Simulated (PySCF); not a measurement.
**B2PLYP/STO-6G run of GaH2Cl (SMILES [H][Ga]([H])[Cl])**

Aim: the vertical singlet–triplet gap of GaH2Cl at B2PLYP/STO-6G, from 2 runs. 

The results are computed with PySCF 2.14.0.

### 1 Starting point

GaH2Cl has 4 atoms, charge 0, and is taken as a singlet. SMILES: `[H][Ga]([H])[Cl]`. The shape comes from GFN2-xTB, which is rough for such elements, and wasn't checked as a minimum.

Bond lengths: Ga1–Cl4 2.069 Å, Ga1–H2 1.564 Å, Ga1–H3 1.564 Å. Angles: H2–Ga1–Cl4 121.1°, H3–Ga1–Cl4 121.1°, H2–Ga1–H3 117.7°.

### 2 A single-point energy at B2PLYP/STO-6G

File run.py:

```python
from pyscf import gto, dft, mp

mol = gto.M(
    atom=[
    ('Ga', (0.057870, 0.096670, -0.000620)),
    ('H', (1.622030, 0.103190, 0.012100)),
    ('H', (-0.675260, 1.478330, -0.019590)),
    ('Cl', (-1.004640, -1.678190, 0.008110)),
],
    basis='sto-6g',
    verbose=4,
    max_memory=1860,
)

mf = dft.RKS(mol, xc='0.53*HF + 0.47*B88, 0.73*LYP')
mf.grids.level = 5
mf.conv_tol = 1e-10
mf.kernel()
if not mf.converged:
    mf = mf.newton().run(mf.mo_coeff, mf.mo_occ)

pt = mp.MP2(mf, frozen=14).run()
e_tot = mf.e_tot + 0.27 * pt.e_corr
print('PT2 part  %.8f' % (0.27 * pt.e_corr))
print('E = %.10f Eh' % e_tot)
```

Launch:

```sh
$ OMP_NUM_THREADS=1 python run.py
```

Log:

```text
PySCF version 2.14.0

[INPUT] num. atoms = 4
[INPUT] num. electrons = 50
[INPUT] charge = 0
[INPUT] spin (= nelec alpha-beta = 2S) = 0
[INPUT] symmetry False subgroup None
[INPUT] Mole.unit = angstrom
[INPUT] Symbol           X                Y                Z      unit          X                Y                Z       unit  Magmom
[INPUT]  1 Ga     0.057870000000   0.096670000000  -0.000620000000 AA    0.109358450829   0.182679824462  -0.001171630197 Bohr   0.0
[INPUT]  2 H      1.622030000000   0.103190000000   0.012100000000 AA    3.065192465828   0.195000838794   0.022865686107 Bohr   0.0
[INPUT]  3 H     -0.675260000000   1.478330000000  -0.019590000000 AA   -1.276056462874   2.793638821728  -0.037019734780 Bohr   0.0
[INPUT]  4 Cl    -1.004640000000  -1.678190000000   0.008110000000 AA   -1.898494453783  -3.171319484984   0.015325678870 Bohr   0.0

nuclear repulsion = 161.654819592774
number of shells = 15
number of NR pGTOs = 174
number of NR cGTOs = 29
basis = sto-6g
ecp = {}

******** <class 'pyscf.dft.rks.RKS'> ********
method = RKS
initial guess = minao
damping factor = 0
level_shift factor = 0
DIIS = <class 'pyscf.scf.diis.CDIIS'>
diis_start_cycle = 1
diis_space = 8
diis_damp = 0
SCF conv_tol = 1e-10
SCF conv_tol_grad = None
SCF max_cycles = 50
direct_scf = True
direct_scf_tol = 1e-13
XC library pyscf.dft.libxc version 7.0.0
    S. Lehtola, C. Steigemann, M. J.T. Oliveira, and M. A.L. Marques.,  SoftwareX 7, 1–5 (2018)
XC functionals = 0.53*HF + 0.47*B88, 0.73*LYP
    A. D. Becke.,  Phys. Rev. A 38, 3098 (1988)
    C. Lee, W. Yang, and R. G. Parr.,  Phys. Rev. B 37, 785 (1988)
    B. Miehlich, A. Savin, H. Stoll, and H. Preuss.,  Chem. Phys. Lett. 157, 200 (1989)
radial grids:
    Treutler-Ahlrichs [JCP 102, 346 (1995); DOI:10.1063/1.469408] (M4) radial grids

becke partition: Becke, JCP 88, 2547 (1988); DOI:10.1063/1.454033
pruning grids: <function nwchem_prune>
grids dens level: 5
symmetrized grids: False
atomic radii adjust function: <function treutler_atomic_radii_adjust>
small_rho_cutoff = 0
Set gradient conv threshold to 1e-05
Initial guess from minao.
tot grids = 135408
init E= -2371.25774388078
  HOMO = -0.544433237814981  LUMO = -0.277614850622643  gap/eV = 7.26050
cycle= 1 E= -2373.23715632083  delta_E= -1.98  |g|= 0.357  |ddm|= 2.15
  HOMO = 0.0962693523053076  LUMO = 0.0992011194705216  gap/eV = 0.07978
cycle= 2 E= -2372.02195758945  delta_E= 1.22  |g|= 2.32  |ddm|= 3.53
  HOMO = -0.082412982598749  LUMO = 0.0450654228773864  gap/eV = 3.46886
cycle= 3 E= -2373.32225813476  delta_E= -1.3  |g|= 0.0497  |ddm|= 2.75
  HOMO = -0.162390239234021  LUMO = 0.0464003436512208  gap/eV = 5.68148
cycle= 4 E= -2373.32403149263  delta_E= -0.00177  |g|= 0.0192  |ddm|= 0.176
  HOMO = -0.180164425900235  LUMO = 0.0457012156707837  gap/eV = 6.14612
cycle= 5 E= -2373.32423312485  delta_E= -0.000202  |g|= 0.00725  |ddm|= 0.0529
  HOMO = -0.186107189671284  LUMO = 0.0456058371879387  gap/eV = 6.30523
cycle= 6 E= -2373.32430052778  delta_E= -6.74e-05  |g|= 0.00263  |ddm|= 0.0398
  HOMO = -0.187266252921534  LUMO = 0.0451151698619118  gap/eV = 6.32342
cycle= 7 E= -2373.32432544878  delta_E= -2.49e-05  |g|= 0.00182  |ddm|= 0.0266
  HOMO = -0.186659290549511  LUMO = 0.0451255364841492  gap/eV = 6.30719
cycle= 8 E= -2373.32433529997  delta_E= -9.85e-06  |g|= 0.00139  |ddm|= 0.0129
  HOMO = -0.185506045305822  LUMO = 0.0450246335367209  gap/eV = 6.27306
cycle= 9 E= -2373.32435199265  delta_E= -1.67e-05  |g|= 0.000629  |ddm|= 0.0318
  HOMO = -0.184580753801512  LUMO = 0.0448851119578029  gap/eV = 6.24408
cycle= 10 E= -2373.32435671278  delta_E= -4.72e-06  |g|= 0.000195  |ddm|= 0.0259
  HOMO = -0.184647020862938  LUMO = 0.0448398925438014  gap/eV = 6.24466
cycle= 11 E= -2373.32435677286  delta_E= -6.01e-08  |g|= 9.36e-05  |ddm|= 0.002
  HOMO = -0.18458974593553  LUMO = 0.0448594935695242  gap/eV = 6.24363
cycle= 12 E= -2373.32435677314  delta_E= -2.83e-10  |g|= 9.32e-05  |ddm|= 0.000742
  HOMO = -0.184620604887866  LUMO = 0.0448508543675384  gap/eV = 6.24424
cycle= 13 E= -2373.32435677743  delta_E= -4.29e-09  |g|= 6.88e-06  |ddm|= 0.000404
  HOMO = -0.18462262171408  LUMO = 0.0448501917091604  gap/eV = 6.24427
cycle= 14 E= -2373.3243567775  delta_E= -6.82e-11  |g|= 2.99e-06  |ddm|= 3.73e-05
  HOMO = -0.184623402953503  LUMO = 0.0448499765458729  gap/eV = 6.24429
Extra cycle  E= -2373.32435677753  delta_E= -3.18e-11  |g|= 2.96e-06  |ddm|= 2.04e-05
converged SCF energy = -2373.32435677753

******** <class 'pyscf.mp.mp2.RMP2'> ********
nocc = 11, nmo = 15
frozen orbitals 14
E(RMP2) = -2373.43035183073  E_corr = -0.105995053202088
E(SCS-RMP2) = -2373.4329378595  E_corr = -0.108581081970232
E_corr(same-spin) = -0.0214765175449308
E_corr(oppo-spin) = -0.0845185356571567
PT2 part  -0.02861866
E = -2373.3529754419 Eh
```

Run time: 5.4 s. Hardware: 1 thread of Arm Neoverse V2, shared host; peak memory 0.23 GiB.

### 3 The triplet at the same level

File job.py:

```python
from pyscf import gto, dft, mp

mol = gto.M(
    atom='Ga 0.057870 0.096670 -0.000620; H 1.622030 0.103190 0.012100; H -0.675260 1.478330 -0.019590; Cl -1.004640 -1.678190 0.008110',
    max_memory=1860,
    verbose=4,
    basis='sto-6g',
    spin=2,
)

mf = dft.UKS(mol)
mf.xc = '0.53*HF + 0.47*B88, 0.73*LYP'
mf.conv_tol = 1e-10
mf.grids.level = 5
mf.kernel()
if not mf.converged:
    mf = mf.newton().run(mf.mo_coeff, mf.mo_occ)

pt = mp.MP2(mf, frozen=14).run()
e_tot = mf.e_tot + 0.27 * pt.e_corr
print('PT2 part  %.8f' % (0.27 * pt.e_corr))
print('Final energy', e_tot)
```

Launch:

```sh
$ OMP_NUM_THREADS=1 python job.py
```

Log:

```text
PySCF version 2.14.0

[INPUT] num. atoms = 4
[INPUT] num. electrons = 50
[INPUT] charge = 0
[INPUT] spin (= nelec alpha-beta = 2S) = 2
[INPUT] symmetry False subgroup None
[INPUT] Mole.unit = angstrom
[INPUT] Symbol           X                Y                Z      unit          X                Y                Z       unit  Magmom
[INPUT]  1 Ga     0.057870000000   0.096670000000  -0.000620000000 AA    0.109358450829   0.182679824462  -0.001171630197 Bohr   0.0
[INPUT]  2 H      1.622030000000   0.103190000000   0.012100000000 AA    3.065192465828   0.195000838794   0.022865686107 Bohr   0.0
[INPUT]  3 H     -0.675260000000   1.478330000000  -0.019590000000 AA   -1.276056462874   2.793638821728  -0.037019734780 Bohr   0.0
[INPUT]  4 Cl    -1.004640000000  -1.678190000000   0.008110000000 AA   -1.898494453783  -3.171319484984   0.015325678870 Bohr   0.0

nuclear repulsion = 161.654819592774
number of shells = 15
number of NR pGTOs = 174
number of NR cGTOs = 29
basis = sto-6g
ecp = {}

******** <class 'pyscf.dft.uks.UKS'> ********
method = UKS
initial guess = minao
damping factor = 0
level_shift factor = 0
DIIS = <class 'pyscf.scf.diis.CDIIS'>
diis_start_cycle = 1
diis_space = 8
diis_damp = 0
SCF conv_tol = 1e-10
SCF conv_tol_grad = None
SCF max_cycles = 50
direct_scf = True
direct_scf_tol = 1e-13
number electrons alpha = 26  beta = 24
XC library pyscf.dft.libxc version 7.0.0
    S. Lehtola, C. Steigemann, M. J.T. Oliveira, and M. A.L. Marques.,  SoftwareX 7, 1–5 (2018)
XC functionals = 0.53*HF + 0.47*B88, 0.73*LYP
    A. D. Becke.,  Phys. Rev. A 38, 3098 (1988)
    C. Lee, W. Yang, and R. G. Parr.,  Phys. Rev. B 37, 785 (1988)
    B. Miehlich, A. Savin, H. Stoll, and H. Preuss.,  Chem. Phys. Lett. 157, 200 (1989)
radial grids:
    Treutler-Ahlrichs [JCP 102, 346 (1995); DOI:10.1063/1.469408] (M4) radial grids

becke partition: Becke, JCP 88, 2547 (1988); DOI:10.1063/1.454033
pruning grids: <function nwchem_prune>
grids dens level: 5
symmetrized grids: False
atomic radii adjust function: <function treutler_atomic_radii_adjust>
small_rho_cutoff = 0
Set gradient conv threshold to 1e-05
tot grids = 135408
init E= -2371.25774388078
[... the frontier-level lines of each cycle are left out ...]


cycle= 1 E= -2373.05723424826  delta_E= -1.8  |g|= 0.325  |ddm|= 1.85
cycle= 2 E= -2372.49713819554  delta_E= 0.56  |g|= 1.26  |ddm|= 2.28
cycle= 3 E= -2373.24638820328  delta_E= -0.749  |g|= 0.342  |ddm|=  1.4
cycle= 4 E= -2373.32385266175  delta_E= -0.0775  |g|= 0.137  |ddm|= 0.477
cycle= 5 E= -2373.34252622396  delta_E= -0.0187  |g|= 0.0182  |ddm|= 0.43
cycle= 6 E= -2373.34281034675  delta_E= -0.000284  |g|= 0.00815  |ddm|= 0.0646
cycle= 7 E= -2373.34290774219  delta_E= -9.74e-05  |g|= 0.00141  |ddm|= 0.0264
cycle= 8 E= -2373.34291292929  delta_E= -5.19e-06  |g|= 0.000288  |ddm|= 0.00705
cycle= 9 E= -2373.34291307832  delta_E= -1.49e-07  |g|= 0.000307  |ddm|= 0.00148
cycle= 10 E= -2373.3429132035  delta_E= -1.25e-07  |g|= 0.000116  |ddm|= 0.000876
cycle= 11 E= -2373.34291325334  delta_E= -4.98e-08  |g|= 0.000111  |ddm|= 0.000333
cycle= 12 E= -2373.34291340673  delta_E= -1.53e-07  |g|= 0.000106  |ddm|= 0.00101
cycle= 13 E= -2373.34291472852  delta_E= -1.32e-06  |g|= 4.69e-05  |ddm|= 0.0129
cycle= 14 E= -2373.34291494886  delta_E= -2.2e-07  |g|= 2.5e-05  |ddm|= 0.0064
cycle= 15 E= -2373.34291495694  delta_E= -8.08e-09  |g|= 2.37e-05  |ddm|= 0.000556
cycle= 16 E= -2373.34291495917  delta_E= -2.23e-09  |g|= 2.36e-05  |ddm|= 7.97e-05
cycle= 17 E= -2373.34291496799  delta_E= -8.82e-09  |g|= 2.34e-05  |ddm|= 0.000271
cycle= 18 E= -2373.34291502372  delta_E= -5.57e-08  |g|= 2.23e-05  |ddm|= 0.00176
cycle= 19 E= -2373.34291528493  delta_E= -2.61e-07  |g|= 1.73e-05  |ddm|= 0.0101
cycle= 20 E= -2373.34291544852  delta_E= -1.64e-07  |g|= 1.52e-05  |ddm|= 0.0101
cycle= 21 E= -2373.34291547137  delta_E= -2.29e-08  |g|= 1.2e-05  |ddm|= 0.00222
cycle= 22 E= -2373.34291551329  delta_E= -4.19e-08  |g|= 1.07e-05  |ddm|= 0.00898
cycle= 23 E= -2373.34291551358  delta_E= -2.86e-10  |g|= 7.42e-07  |ddm|= 0.000157
cycle= 24 E= -2373.34291551358  delta_E= -3.64e-12  |g|= 7.15e-07  |ddm|= 4.85e-05
Extra cycle  E= -2373.34291551359  delta_E= -6.37e-12  |g|= 6.75e-07  |ddm|= 1.7e-06
converged SCF energy = -2373.34291551359  <S^2> = 2.0094169  2S+1 = 3.0062714

******** <class 'pyscf.mp.ump2.UMP2'> ********
nocc = (np.int64(12), np.int64(10)), nmo = (15, 15)
frozen orbitals 14
E(UMP2) = -2373.39195685144  E_corr = -0.0490413378549853
E(SCS-UMP2) = -2373.39716879675  E_corr = -0.0542532831595587
E_corr(same-spin) = -0.00530344876895038
E_corr(oppo-spin) = -0.0437378890860349
PT2 part  -0.01324116
Final energy -2373.3561566748062
```

It took 13 s on 1 thread of Arm Neoverse V2, shared host; peak memory 0.25 GiB.

### 4 Outcome

Level: B2PLYP/STO-6G, 14 core orbitals frozen.

| quantity | value |
| --- | --- |
| singlet: total energy | -2373.35298 Eh |
| singlet: dipole moment (SCF part) | 1.74 D |
| singlet: HOMO energy (SCF part's orbitals) | -5.02 eV |
| singlet: LUMO energy (SCF part's orbitals) | 1.22 eV |
| singlet: HOMO–LUMO gap (SCF part's orbitals) | 6.24 eV |
| triplet: total energy | -2373.35616 Eh |
| triplet: dipole moment (SCF part) | 1.56 D |
| triplet: HOMO energy (SCF part's orbitals) (highest over α and β) | -4.88 eV |
| triplet: LUMO energy (SCF part's orbitals) (lowest over α and β) | 0.40 eV |
| triplet: ⟨S²⟩ | 2.009 |
| vertical energy of the triplet above the singlet | -0.087 eV |

In words: At this shape the triplet lies 0.09 eV (8.4 kJ/mol) below the singlet. In a minimal basis such a difference can be off by several eV, whatever the method. Mulliken charges (triplet) run from -0.25 on Cl4 to +0.25 on Ga1; they depend strongly on the basis.
